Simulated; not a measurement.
# Te2Mo: tests of the settings

The task, for Te2Mo: test the k-point mesh on the displaced cell.

Computed with an electronic-structure code (DFT r2SCAN, scalar-relativistic, plane waves, PAW, unless a step's input says otherwise).

3 further runs of the same task are left out: 2 that didn't finish, 1 set aside as unsound or not needed. Runs told in other sessions of the task aren't counted.

## Step 1: The system as given

It takes space group P2_1/m (No. 11, monoclinic). Conventional cell: a = 6.362 Å, b = 3.480 Å, c = 36.176 Å, α = 90.00°, β = 90.14°, γ = 90.00°. Te (site symmetry m) is surrounded by 3 Mo at 2.69 to 2.71 Å. Te (site symmetry m) has 3 Mo at 2.82 to 2.84 Å in its first shell of neighbours. Mo (site symmetry m) is surrounded by 6 Te at 2.69 to 2.84 Å and 2 Mo at 2.90 Å.

Structure file:

```
Te Mo
1.0
     6.36161    0.00000    0.00000
     0.00000    3.48040    0.00000
    -0.08574    0.00000   36.17589
Te Mo
4 2
Cartesian
  0.4655 2.6103 16.0430
  5.8104 0.8701 20.1329
  3.5915 0.8701 16.6155
  2.6844 2.6103 19.5604
  5.1649 2.6103 18.1796
  1.1110 0.8701 17.9963
```

Source of the structure: the Materials Project (structure only). It is taken as it stands there.

## Step 2: The base input

The input, input.yaml:

```yaml
crystal:
  lattice:
    - [6.3616090156, 0.0, 0.0]
    - [0.0, 3.48040306, 0.0]
    - [-0.0857412231, 0.0, 36.1758904685]
  atoms:
    - { symbol: Te, position: [0.07915213, 0.75, 0.44347268] }
    - { symbol: Te, position: [0.92084787, 0.25, 0.55652732] }
    - { symbol: Te, position: [0.5707489, 0.25, 0.45929642] }
    - { symbol: Te, position: [0.4292511, 0.75, 0.54070358] }
    - { symbol: Mo, position: [0.81865244, 0.75, 0.50253463] }
    - { symbol: Mo, position: [0.18134756, 0.25, 0.49746537] }
basis:
  ecutwfc: 500
kpoints:
  mp_grid: { grid: [6, 10, 1] }
hamiltonian:
  xc: r2scan
scf:
  occupations: { method: gaussian, width: 0.1 }
output:
  forces: true
  stress: true
  eigenvalues: true
  populations: true
  write_density: true
  write_potential: true
  elf: true
  volumetric_format: npy
```


The runs on the displaced cell use a copy made earlier, with the atoms moved and the axes strained (about 1 %) at random, so that forces and shear stress do not vanish.

## Step 3: K-point mesh on the displaced cell set to 1×1×1

The input, input.yaml:

```yaml
crystal:
  lattice:
    - [6.4143704427, -0.0186196383, -0.0358583084]
    - [-0.0101867069, 3.5084654527, -0.0070031604]
    - [-0.2903639945, -0.0725410642, 36.3603977472]
  atoms:
    - { symbol: Te, position: [0.0670931569, 0.7479765908, 0.4422447393] }
    - { symbol: Te, position: [0.9271031869, 0.2538941248, 0.5568765676] }
    - { symbol: Te, position: [0.5694957808, 0.2409766332, 0.458765954] }
    - { symbol: Te, position: [0.4205919255, 0.764271644, 0.5399472164] }
    - { symbol: Mo, position: [0.822594943, 0.7498917581, 0.5019147383] }
    - { symbol: Mo, position: [0.1747521581, 0.274195983, 0.4976890355] }
basis:
  ecutwfc: 500
kpoints:
  mp_grid: { grid: [1, 1, 1] }
hamiltonian:
  xc: r2scan
scf:
  occupations: { method: gaussian, width: 0.1 }
output:
  forces: true
  stress: true
  eigenvalues: true
```

Started as:

```sh
dft run input.yaml --threads 1 --pin off --max-ram 2560MiB --backend cpu --events-out ev --progress --plain --runs-dir out
```

The program printed (excerpt; [...] marks lines left out):

```text
Warning: RAYON_NUM_THREADS=1 ignored (pool sized by the plan → 1); use --threads N
[...]
Pseudopotentials: kind: paw
Pseudopotential: Te, paw, valence charge 16, recommended cutoff 500 eV (meta_gga), Te.paw
Pseudopotential: Mo, paw, valence charge 14, recommended cutoff 500 eV (meta_gga), Mo.paw
Functional definition: r2SCAN
[...]
Crystal: 6 atoms, lattice volume = 818.229 Å³
Basis set: ecut = 500 eV, 20871 PW (Γ), exchange–correlation on 192×108×1080 points (64 copies of the dense FFT grid, shifted against one another)
Bands: 56, of which v1, the nominal top of the filled ones, is band 46 counted from 1 (45 counted from 0)
Symmetry: 1 space group operations
Space group: P1 (ITA 1), of the structure as read, at distance tolerance 9.4e-5 Å
k-points: 1
[...]
SCF iter   1: F=—  HF=-37909.069979 eV  |F-HF|=—  |Δ(HF+E_count)|=         —  Δρ=1.93e-2  dr2=6.40e0  dr2_τ=1.94e-1  ethr=1.77e-3  ⟨swp⟩=8.0  Hψ=240  notcnv=0
[...]
SCF iter  15: F=-37908.660731 eV  HF=-37908.660731 eV  |F-HF|=1.05e-9  |Δ(HF+E_count)|=   1.37e-7  Δρ=2.46e-6  dr2=5.71e-8  dr2_τ=2.23e-9  ethr=1.09e-10  ⟨swp⟩=14.0  Hψ=226  notcnv=0
[...]
SCF converged after 15 iterations
Free energy (F): -37908.660731 eV
[...]
E sigma→0 (E₀):  -37908.660682 eV
Entropy (-TS):   -0.000097 eV (-0.016 meV/atom)
Fermi energy:    -1.325882 eV
[...]
--- Forces (eV/Å), atoms counted from 1 ---
  atom   1  Te    -0.56268567     0.39505223     0.85989775
  atom   2  Te     0.29076028     0.05954374    -0.86022885
  atom   3  Te    -0.89000534     0.43353103    -0.09954492
  atom   4  Te     0.77374532    -0.16159849     0.19525644
  atom   5  Mo     1.96616499    -0.37718553     3.46457176
  atom   6  Mo    -1.57800655    -0.34922120    -3.55991466
[...]
--- Stress (GPa, compression-positive) ---
       -0.662716      -0.162671       0.887232
       -0.162671       1.353295      -0.312801
        0.887232      -0.312801      -0.515659
  P = ⅓ Tr σ = 0.0583 GPa (0.583 kbar)
--- Band table (eV) ---
[...]
```

It took 56 s on 1 thread of Intel Xeon Platinum 8488C (Sapphire Rapids), shared host; peak memory 2 GiB.

This run gives -6318.1101 eV/atom at zero smearing, pressure 0.06 GPa, largest force 4.001 eV/Å and a gap of 0.53 eV on the mesh.

## Step 4: K-point mesh on the displaced cell: 1×2×1

Changes to input.yaml since step 3:

```diff
@@ -15,3 +15,3 @@
 kpoints:
-  mp_grid: { grid: [1, 1, 1] }
+  mp_grid: { grid: [1, 2, 1] }
 hamiltonian:
```

Started as:

```sh
dft run input.yaml --threads 1 --pin off --max-ram 2560MiB --backend cpu --events-out ev --progress --plain --runs-dir out
```

The program printed (excerpt; [...] marks lines left out):

```text
Warning: RAYON_NUM_THREADS=1 ignored (pool sized by the plan → 1); use --threads N
[...]
[... 4 set-up lines as earlier in the session ...]
[...]
Crystal: 6 atoms, lattice volume = 818.229 Å³
Basis set: ecut = 500 eV, 20871 PW (Γ), exchange–correlation on 192×108×1080 points (64 copies of the dense FFT grid, shifted against one another)
Bands: 56, of which v1, the nominal top of the filled ones, is band 46 counted from 1 (45 counted from 0)
[... 2 set-up lines as earlier in the session ...]
k-points: 2
[...]
SCF iter   1: F=—  HF=-37915.972612 eV  |F-HF|=—  |Δ(HF+E_count)|=         —  Δρ=5.79e-3  dr2=3.98e-1  dr2_τ=5.69e-2  ethr=1.77e-3  ⟨swp⟩=13.0  Hψ=538  notcnv=0
[...]
SCF iter  13: F=-37916.027904 eV  HF=-37916.027904 eV  |F-HF|=3.94e-9  |Δ(HF+E_count)|=   2.27e-8  Δρ=9.43e-7  dr2=1.70e-8  dr2_τ=2.53e-10  ethr=1.09e-10  ⟨swp⟩=5.0  Hψ=298  notcnv=0
[...]
SCF converged after 13 iterations
Free energy (F): -37916.027904 eV
[...]
E sigma→0 (E₀):  -37916.027904 eV
Fermi energy:    -1.273982 eV
[...]
--- Forces (eV/Å), atoms counted from 1 ---
  atom   1  Te    -0.26090166     0.33744771     0.47710824
  atom   2  Te     0.20377426     0.13386226    -0.30597409
  atom   3  Te    -0.44051564     0.38137079    -0.11985478
  atom   4  Te     0.62767693    -0.08791642     0.28734953
  atom   5  Mo    -0.30297046    -0.15872914     1.41040261
  atom   6  Mo     0.17294250    -0.60603780    -1.74904197
[...]
--- Stress (GPa, compression-positive) ---
       -1.349729      -0.023398       0.498245
       -0.023398      -0.203587      -0.213159
        0.498245      -0.213159      -0.157532
  P = ⅓ Tr σ = -0.5703 GPa (-5.703 kbar)
--- Band table (eV) ---
[...]
```

Wall time 56 s (1 thread of Intel Xeon Platinum 8488C (Sapphire Rapids), shared host); peak memory 2.2 GiB.

Read-out: -6319.3380 eV/atom at zero smearing, pressure -0.57 GPa, largest force 1.859 eV/Å and a gap of 0.86 eV on the mesh.

## Step 5: K-point mesh on the displaced cell: 2×4×1

Changes to input.yaml since step 4:

```diff
@@ -15,3 +15,3 @@
 kpoints:
-  mp_grid: { grid: [1, 2, 1] }
+  mp_grid: { grid: [2, 4, 1] }
 hamiltonian:
```

Started as:

```sh
dft run input.yaml --threads 1 --pin off --max-ram 2560MiB --backend cpu --events-out ev --progress --plain --runs-dir out
```

The program printed (excerpt; [...] marks lines left out):

```text
Warning: RAYON_NUM_THREADS=1 ignored (pool sized by the plan → 1); use --threads N
[...]
[... 4 set-up lines as earlier in the session ...]
[...]
Crystal: 6 atoms, lattice volume = 818.229 Å³
Basis set: ecut = 500 eV, 20871 PW (Γ), exchange–correlation on 192×108×1080 points (64 copies of the dense FFT grid, shifted against one another)
Bands: 56, of which v1, the nominal top of the filled ones, is band 46 counted from 1 (45 counted from 0)
[... 2 set-up lines as earlier in the session ...]
k-points: 6 of 8 (time reversal used)
[...]
SCF iter   1: F=—  HF=-37915.998321 eV  |F-HF|=—  |Δ(HF+E_count)|=         —  Δρ=6.03e-3  dr2=8.69e-1  dr2_τ=7.60e-2  ethr=1.77e-3  ⟨swp⟩=11.5  Hψ=1555  notcnv=0
[...]
SCF iter   9: F=-37915.983120 eV  HF=-37915.983120 eV  |F-HF|=7.20e-9  |Δ(HF+E_count)|=   9.14e-8  Δρ=1.26e-6  dr2=1.67e-8  dr2_τ=2.55e-9  ethr=1.09e-10  ⟨swp⟩=10.0  Hψ=1285  notcnv=0
[...]
SCF converged after 9 iterations
Free energy (F): -37915.983120 eV
[...]
E sigma→0 (E₀):  -37915.978439 eV
Entropy (-TS):   -0.009362 eV (-1.560 meV/atom)
Fermi energy:    -1.485108 eV
[...]
--- Forces (eV/Å), atoms counted from 1 ---
  atom   1  Te     0.25968347     0.29973431     0.47038198
  atom   2  Te    -0.28027603     0.03710306    -0.34061919
  atom   3  Te    -0.14445144     0.24129902     0.34357128
  atom   4  Te     0.44951458    -0.03514083    -0.11641529
  atom   5  Mo    -0.62455355     0.08241739     0.57754129
  atom   6  Mo     0.34006401    -0.62542398    -0.93445336
[...]
--- Stress (GPa, compression-positive) ---
       -0.434425       0.034559      -0.061759
        0.034559      -0.307205      -0.177212
       -0.061759      -0.177211      -0.441373
  P = ⅓ Tr σ = -0.3943 GPa (-3.943 kbar)
--- Band table (eV; the first three rows and the last of 6) ---
[...]
```

Wall time 66 s (1 thread of Intel Xeon Platinum 8488C (Sapphire Rapids), shared host); peak memory 2.2 GiB.

This run gives -6319.3297 eV/atom at zero smearing, pressure -0.39 GPa, largest force 1.175 eV/Å and a gap of 0.18 eV on the mesh.

## Step 6: K-point mesh on the displaced cell set to 4×4×1

Changes to input.yaml since step 5:

```diff
@@ -15,3 +15,3 @@
 kpoints:
-  mp_grid: { grid: [2, 4, 1] }
+  mp_grid: { grid: [4, 4, 1] }
 hamiltonian:
```

Started as:

```sh
dft run input.yaml --threads 1 --pin off --max-ram 2560MiB --backend cpu --events-out ev --progress --plain --runs-dir out
```

The program printed (excerpt; [...] marks lines left out):

```text
Warning: RAYON_NUM_THREADS=1 ignored (pool sized by the plan → 1); use --threads N
[...]
[... 4 set-up lines as earlier in the session ...]
[...]
Crystal: 6 atoms, lattice volume = 818.229 Å³
Basis set: ecut = 500 eV, 20871 PW (Γ), exchange–correlation on 192×108×1080 points (64 copies of the dense FFT grid, shifted against one another)
Bands: 56, of which v1, the nominal top of the filled ones, is band 46 counted from 1 (45 counted from 0)
[... 2 set-up lines as earlier in the session ...]
k-points: 10 of 16 (time reversal used)
[...]
SCF iter   1: F=—  HF=-37916.030244 eV  |F-HF|=—  |Δ(HF+E_count)|=         —  Δρ=5.90e-3  dr2=8.43e-1  dr2_τ=7.42e-2  ethr=1.77e-3  ⟨swp⟩=11.7  Hψ=2624  notcnv=0
[...]
SCF iter   9: F=-37916.018139 eV  HF=-37916.018139 eV  |F-HF|=1.07e-8  |Δ(HF+E_count)|=   1.08e-7  Δρ=1.49e-6  dr2=2.06e-8  dr2_τ=3.07e-9  ethr=1.09e-10  ⟨swp⟩=9.9  Hψ=2127  notcnv=0
[...]
SCF converged after 9 iterations
Free energy (F): -37916.018139 eV
[...]
E sigma→0 (E₀):  -37916.015842 eV
Entropy (-TS):   -0.004593 eV (-0.765 meV/atom)
Fermi energy:    -1.483280 eV
[...]
--- Forces (eV/Å), atoms counted from 1 ---
  atom   1  Te     0.27939742     0.29968821     0.49143812
  atom   2  Te    -0.29733329     0.03996003    -0.35974098
  atom   3  Te    -0.17075352     0.24978018     0.32151720
  atom   4  Te     0.47957766    -0.03520046    -0.08996333
  atom   5  Mo    -0.70327205     0.09658957     0.61934975
  atom   6  Mo     0.41236483    -0.65082555    -0.98258967
[...]
--- Stress (GPa, compression-positive) ---
       -0.493893       0.024293      -0.062401
        0.024293      -0.304486      -0.177880
       -0.062401      -0.177880      -0.442402
  P = ⅓ Tr σ = -0.4136 GPa (-4.136 kbar)
--- Band table (eV; the first three rows and the last of 10) ---
[...]
```

It took 1.8 min on 1 thread of Intel Xeon Platinum 8488C (Sapphire Rapids), shared host; peak memory 2.2 GiB.

Result: -6319.3360 eV/atom at zero smearing, pressure -0.41 GPa, largest force 1.249 eV/Å and a gap of 0.18 eV on the mesh.

## Step 7: K-point mesh on the displaced cell set to 4×6×1

Changes to input.yaml since step 6:

```diff
@@ -15,3 +15,3 @@
 kpoints:
-  mp_grid: { grid: [4, 4, 1] }
+  mp_grid: { grid: [4, 6, 1] }
 hamiltonian:
```

Started as:

```sh
dft run input.yaml --threads 1 --pin off --max-ram 2560MiB --backend cpu --events-out ev --progress --plain --runs-dir out
```

The program printed (excerpt; [...] marks lines left out):

```text
Warning: RAYON_NUM_THREADS=1 ignored (pool sized by the plan → 1); use --threads N
[...]
[... 4 set-up lines as earlier in the session ...]
[...]
Crystal: 6 atoms, lattice volume = 818.229 Å³
Basis set: ecut = 500 eV, 20871 PW (Γ), exchange–correlation on 192×108×1080 points (64 copies of the dense FFT grid, shifted against one another)
Bands: 56, of which v1, the nominal top of the filled ones, is band 46 counted from 1 (45 counted from 0)
[... 2 set-up lines as earlier in the session ...]
k-points: 14 of 24 (time reversal used)
[...]
SCF iter   1: F=—  HF=-37916.005684 eV  |F-HF|=—  |Δ(HF+E_count)|=         —  Δρ=5.64e-3  dr2=7.73e-1  dr2_τ=7.13e-2  ethr=1.77e-3  ⟨swp⟩=10.8  Hψ=3568  notcnv=0
[...]
SCF iter   9: F=-37916.002788 eV  HF=-37916.002788 eV  |F-HF|=3.98e-8  |Δ(HF+E_count)|=   2.20e-7  Δρ=1.74e-6  dr2=1.90e-8  dr2_τ=1.37e-9  ethr=1.09e-10  ⟨swp⟩=11.2  Hψ=3187  notcnv=0
[...]
SCF converged after 9 iterations
Free energy (F): -37916.002788 eV
[...]
E sigma→0 (E₀):  -37915.999556 eV
Entropy (-TS):   -0.006465 eV (-1.078 meV/atom)
Fermi energy:    -1.600384 eV
[...]
--- Forces (eV/Å), atoms counted from 1 ---
  atom   1  Te     0.31006508     0.29106347     0.51408396
  atom   2  Te    -0.32532553     0.02945472    -0.38690310
  atom   3  Te    -0.13517273     0.22613778     0.30128561
  atom   4  Te     0.45636181    -0.03046161    -0.07202961
  atom   5  Mo    -0.66494689     0.14691595     0.58363254
  atom   6  Mo     0.35900261    -0.66311608    -0.94006823
[...]
--- Stress (GPa, compression-positive) ---
       -0.420207       0.017620      -0.102393
        0.017620      -0.402426      -0.169176
       -0.102393      -0.169176      -0.452650
  P = ⅓ Tr σ = -0.4251 GPa (-4.251 kbar)
--- Band table (eV; the first three rows and the last of 14) ---
[...]
```

It took 2.1 min on 1 thread of Intel Xeon Platinum 8488C (Sapphire Rapids), shared host; peak memory 2.3 GiB.

This run gives -6319.3333 eV/atom at zero smearing, pressure -0.43 GPa, largest force 1.205 eV/Å and no gap on the mesh.

## Step 8: What the k-point mesh on the displaced cell changes

Energies are per atom, extrapolated to zero smearing, and count from the run at 6×8×1. Pressure is positive in compression.

```
 mesh  ΔE (meV/atom)  pressure (GPa)  largest change of a force component (eV/Å)  gap on the mesh (eV)  irreducible points  SCF cycles  CPU time
1×1×1           1222            0.06                                       2.886                 0.531                   1          15      55 s
1×2×1          -5.60           -0.57                                       0.832                 0.858                   2          13      56 s
2×4×1           2.64           -0.39                                       0.068                 0.175                   6           9      65 s
4×4×1          -3.59           -0.41                                       0.048                 0.177                  10           9   1.8 min
4×6×1          -0.87           -0.43                                       0.029                  none                  14           9   2.1 min
6×8×1           0.00           -0.42                                       0.000                  none                  26           9   3.7 min
```

CPU times come from a shared host, so they are rough.

## Step 9: Results

```
                                                                  quantity         value
k-point mesh on the displaced cell: within 10 and 1 meV/atom of 6×8×1 from  1×2×1; 4×6×1
```

**Reading.** For the k-point mesh on the displaced cell, the energy stays within 1 meV/atom of the reference from 4×6×1 on, at about 0.56 of the reference's time. The reference is only the best run made, not a proven limit. The gaps on the coarsest meshes are artefacts of sampling: the crystal is a metal on the dense ones. The error changes sign along the series, since a k mesh isn't variational, and a metal needs dense meshes to resolve its Fermi surface. Forces come within 0.01 eV/Å only at the reference itself. Spin-orbit coupling is left out, which matters for the bands of Te.
